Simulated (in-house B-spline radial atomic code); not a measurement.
# Es⁹¹⁺: excited configurations

How much energy does it take to promote electrons of Es⁹¹⁺ to other shells? Each configuration is solved by itself and compared with the reference.

The numbers are computed with in-house B-spline radial atomic code version 1 (Dirac-Hartree-Fock, average of configuration, Fermi nucleus, basis-set limit), except any that are marked as measured or tabulated.

## 1. The system

```
element       : einsteinium (Z = 99)
charge        : +91
electrons     : 8
configuration : [He] 2s2 2p4
Hamiltonian   : Dirac-Coulomb
nucleus       : Fermi, rms radius 5.850 fm
```

The outer shells:

[He] 2s2 2p4
```
[He] core
2s [↑↓]
2p [↑↓][↑ ][↑ ]
```

The boxes draw the filling by Hund's rule, which heavy ions in jj coupling don't follow; these runs average over all states of the configuration.

Input settings:

```ini
Z = 99
electrons = 8.0
configuration = [He] 2s2 2p4
hamiltonian = dirac
method = hf
spin_polarised = False
nucleus = fermi
rms_radius = 5.850476623640732
mass_number = 252
atomic_mass = 252.082979173
speed_of_light = 137.035999084
```

This reference run was done before. Its total energy is -19284.993426 hartree, and its levels are (the highest eight at most):

```tsv
orbital	occupation	energy (eV)	<r> (bohr)
1s1/2	2	-150779.2	0.01217
2s1/2	2	-37173.6	0.04929
2p1/2	1.33333	-36561.1	0.03935
2p3/2	2.66667	-30732.7	0.04993
```

## 2. Run with [He] 2s1 2p4 4d1

The settings differ from step 1 so:

```diff
@@ -2,3 +2,3 @@
 electrons = 8.0
-configuration = [He] 2s2 2p4
+configuration = [He] 2s1 2p4 4d1
 hamiltonian = dirac
```

The program writes no log. Results of the run, from its result record (rounded, main fields):

```text
{
  "status": "converged",
  "iterations": 6,
  "energy [hartree]": {"total": -18191.6285457, "kinetic": 25008.7449842, "nuclear": -43772.1685893, "coulomb": 696.067325302, "exact_exchange": -124.272265852},
  "breit [hartree]": {"gaunt": 28.85046, "retardation": -2.071701, "frequency_dependence": -0.7872671},
  "qed [hartree]": {"self_energy": 40.1587, "uehling": -11.58518, "wichmann_kroll": 0.6675956},
  "recoil [hartree]": 0.0298252,
  "total_with_corrections [hartree]": -18136.3661179,
  "orbitals [hartree, bohr; first row names the columns]": [
    ["name", "occ", "eps", "<r>"],
    ["1s1/2", 2.0, -5560.0658, 0.012173],
    ["2s1/2", 1.0, -1378.7139, 0.049124],
    ["2p1/2", 1.3333, -1356.2491, 0.039187],
    ["2p3/2", 2.6667, -1140.0028, 0.049731],
    ["4d3/2", 0.4, -276.10144, 0.21566],
    ["4d5/2", 0.6, -270.34613, 0.22141]
  ],
  "sum_r [bohr^k]": {"-1": 442.3782, "1": 0.4774514, "2": 0.06914205},
  "energy_minus_base [hartree]": 1093.36488,
  "energy_minus_base_with_corrections [hartree]": 1088.68422
}
```

It took 0.33 s on 1 thread, shared host.

energy_minus_base is the energy less that of the reference run.

## 3. [He] 2s2 2p3 6p1

The settings differ from step 2 so:

```diff
@@ -2,3 +2,3 @@
 electrons = 8.0
-configuration = [He] 2s1 2p4 4d1
+configuration = [He] 2s2 2p3 6p1
 hamiltonian = dirac
```

Main fields:

```text
{
  "status": "converged",
  "iterations": 6,
  "energy [hartree]": {"total": -18209.0010549, "kinetic": 25473.0153744, "nuclear": -44224.3630871, "coulomb": 676.742624852, "exact_exchange": -134.395967081},
  "breit [hartree]": {"gaunt": 28.32896, "retardation": -1.859012, "frequency_dependence": -0.5565611},
  "qed [hartree]": {"self_energy": 42.89188, "uehling": -12.44009, "wichmann_kroll": 0.7127909},
  "recoil [hartree]": 0.03226852,
  "total_with_corrections [hartree]": -18151.8908131,
  "orbitals [hartree, bohr; first row names the columns]": [
    ["name", "occ", "eps", "<r>"],
    ["1s1/2", 2.0, -5564.7194, 0.012167],
    ["2s1/2", 2.0, -1380.6207, 0.049128],
    ["2p1/2", 1.0, -1361.0465, 0.039176],
    ["2p3/2", 2.0, -1145.1103, 0.04968],
    ["6p1/2", 0.33333, -129.52082, 0.52013],
    ["6p3/2", 0.66667, -122.30018, 0.55169]
  ],
  "sum_r [bohr^k]": {"-1": 446.9652, "1": 0.802295, "2": 0.3438612},
  "energy_minus_base [hartree]": 1075.99237,
  "energy_minus_base_with_corrections [hartree]": 1073.15953
}
```

Run time: 0.23 s. Hardware: 1 thread, shared host.

## 4. [He] 2s1 2p5

The settings differ from step 3 so:

```diff
@@ -2,3 +2,3 @@
 electrons = 8.0
-configuration = [He] 2s2 2p3 6p1
+configuration = [He] 2s1 2p5
 hamiltonian = dirac
```

Main fields:

```text
{
  "status": "converged",
  "iterations": 7,
  "energy [hartree]": {"total": -19117.9234186, "kinetic": 26197.6650112, "nuclear": -45991.3998576, "coulomb": 821.033746736, "exact_exchange": -145.222318888},
  "breit [hartree]": {"gaunt": 32.02395, "retardation": -2.472393, "frequency_dependence": -0.9801737},
  "qed [hartree]": {"self_energy": 40.56383, "uehling": -11.63585, "wichmann_kroll": 0.6714945},
  "recoil [hartree]": 0.02970521,
  "total_with_corrections [hartree]": -19059.7228598,
  "orbitals [hartree, bohr; first row names the columns]": [
    ["name", "occ", "eps", "<r>"],
    ["1s1/2", 2.0, -5539.7091, 0.01218],
    ["2s1/2", 1.0, -1367.4282, 0.04928],
    ["2p1/2", 1.6667, -1342.0949, 0.039355],
    ["2p3/2", 3.3333, -1127.5322, 0.049973]
  ],
  "sum_r [bohr^k]": {"-1": 464.7953, "1": 0.3058091, "2": 0.0167677},
  "energy_minus_base [hartree]": 167.070008,
  "energy_minus_base_with_corrections [hartree]": 165.327481
}
```

It took 0.24 s on 1 thread, shared host.

Radial density 4πr²n(r) and radial functions P(r) = rR(r):

```tsv
r (bohr)	4πr²n	2s1/2	2p3/2
0.000738	20.73	1.2105	0.0165
0.000984	29.64	1.4361	0.0279
0.00131	41.55	1.6828	0.0468
0.00175	57.14	1.9452	0.0786
0.00233	76.02	2.1981	0.1303
0.00311	97.56	2.4138	0.2150
0.00415	119.1	2.5383	0.3500
0.00553	136.2	2.4991	0.5590
0.00738	143.9	2.2038	0.8753
0.00984	138.9	1.5584	1.3288
0.0131	124.1	0.5069	1.9361
0.0175	109.9	-0.9379	2.6890
0.0233	108.3	-2.5368	3.4733
0.0311	117.3	-3.9080	4.1012
0.0415	115.3	-4.5219	4.2833
0.0553	85.01	-4.0717	3.8051
0.0738	40.34	-2.7715	2.7215
0.0984	10.66	-1.3417	1.4617
0.131	1.318	-0.4224	0.5388
0.175	0.05699	-0.0737	0.1173
```

On the record's full grid the radial density has clear maxima near r = 0.0074, 0.036 bohr.

X-ray form factor of the spherical density:

```tsv
sinθ/λ (1/Å)	f (electrons)
0	8.000
0.1	7.999
0.2	7.995
0.3	7.989
0.4	7.980
0.6	7.956
0.8	7.922
1	7.878
1.4	7.763
1.8	7.614
2.5	7.281
4	6.345
6	4.943
```

## 5. Configuration [He] 2s1 2p4 5f1

The settings differ from step 4 so:

```diff
@@ -2,3 +2,3 @@
 electrons = 8.0
-configuration = [He] 2s1 2p5
+configuration = [He] 2s1 2p4 5f1
 hamiltonian = dirac
```

Main fields:

```text
{
  "status": "converged",
  "iterations": 7,
  "energy [hartree]": {"total": -18090.4704224, "kinetic": 24898.1502952, "nuclear": -43545.694508, "coulomb": 680.910712921, "exact_exchange": -123.836922536},
  "breit [hartree]": {"gaunt": 28.74193, "retardation": -2.045295, "frequency_dependence": -0.7864468},
  "qed [hartree]": {"self_energy": 40.15074, "uehling": -11.58569, "wichmann_kroll": 0.6676231},
  "recoil [hartree]": 0.02976497,
  "total_with_corrections [hartree]": -18035.2978017,
  "orbitals [hartree, bohr; first row names the columns]": [
    ["name", "occ", "eps", "<r>"],
    ["1s1/2", 2.0, -5562.3558, 0.012173],
    ["2s1/2", 1.0, -1380.728, 0.049113],
    ["2p1/2", 1.3333, -1358.3473, 0.039178],
    ["2p3/2", 2.6667, -1142.0016, 0.049717],
    ["5f5/2", 0.42857, -172.25134, 0.33389],
    ["5f7/2", 0.57143, -170.91841, 0.33736]
  ],
  "sum_r [bohr^k]": {"-1": 440.0906, "1": 0.5941462, "2": 0.1422182},
  "energy_minus_base [hartree]": 1194.523,
  "energy_minus_base_with_corrections [hartree]": 1189.75254
}
```

Run time: 0.41 s. Hardware: 1 thread, shared host.

## 6. Run with [He] 2s2 2p3 4d1

The settings differ from step 5 so:

```diff
@@ -2,3 +2,3 @@
 electrons = 8.0
-configuration = [He] 2s1 2p4 5f1
+configuration = [He] 2s2 2p3 4d1
 hamiltonian = dirac
```

Main fields:

```text
{
  "status": "converged",
  "iterations": 7,
  "energy [hartree]": {"total": -18356.9599296, "kinetic": 25619.9797359, "nuclear": -44542.0036862, "coulomb": 699.792481139, "exact_exchange": -134.728460477},
  "breit [hartree]": {"gaunt": 28.33643, "retardation": -1.865748, "frequency_dependence": -0.5500686},
  "qed [hartree]": {"self_energy": 42.88101, "uehling": -12.43704, "wichmann_kroll": 0.7125799},
  "recoil [hartree]": 0.03256209,
  "total_with_corrections [hartree]": -18299.8502057,
  "orbitals [hartree, bohr; first row names the columns]": [
    ["name", "occ", "eps", "<r>"],
    ["1s1/2", 2.0, -5561.427, 0.012167],
    ["2s1/2", 2.0, -1377.4014, 0.049136],
    ["2p1/2", 1.0, -1357.7754, 0.039184],
    ["2p3/2", 2.0, -1141.8987, 0.049693],
    ["4d3/2", 0.4, -276.12947, 0.21564],
    ["4d5/2", 0.6, -270.35747, 0.2214]
  ],
  "sum_r [bohr^k]": {"-1": 450.1736, "1": 0.4802687, "2": 0.06939489},
  "energy_minus_base [hartree]": 928.033497,
  "energy_minus_base_with_corrections [hartree]": 925.200135
}
```

It took 0.33 s on 1 thread, shared host.

## 7. Energies above the reference

| net move | configuration | energy above the reference (eV) | with Breit, QED, recoil (eV) | largest <r> (bohr) |
| --- | --- | --- | --- | --- |
| 2s → 2p | [He] 2s1 2p5 | 4546.21 | 4498.79 | 0.0500 |
| 2p → 4d | [He] 2s2 2p3 4d1 | 25253.1 | 25176.0 | 0.221 |
| 2p → 6p | [He] 2s2 2p3 6p1 | 29279.2 | 29202.2 | 0.552 |
| 2s → 4d | [He] 2s1 2p4 4d1 | 29752.0 | 29624.6 | 0.221 |
| 2s → 5f | [He] 2s1 2p4 5f1 | 32504.6 | 32374.8 | 0.337 |

Quantum defects of the promoted electron, δ = n − ζ/√(−2ε) with ζ = 92 and ε its orbital energy in hartree:

| promotion | δ |
| --- | --- |
| 2p → 4d | 0.060 |
| 2p → 6p | 0.175 |
| 2s → 4d | 0.060 |
| 2s → 5f | 0.032 |

What this shows: The energies run from 4546.21 eV (2s → 2p) to 32504.6 eV (2s → 5f). Koopmans' estimate of the ionisation threshold is 30732.7 eV; 1 configuration exceeds it by over 2 % and could autoionise. Of those tabulated, the defect is largest for 6p (0.17) and least for 5f (0.03); at this charge much of the defect is relativistic. Two partly filled shells share a symmetry and can mix in the average, which may lower the energy, for: 2p → 6p. These are averages over configurations, without correlation, not spectroscopic levels.
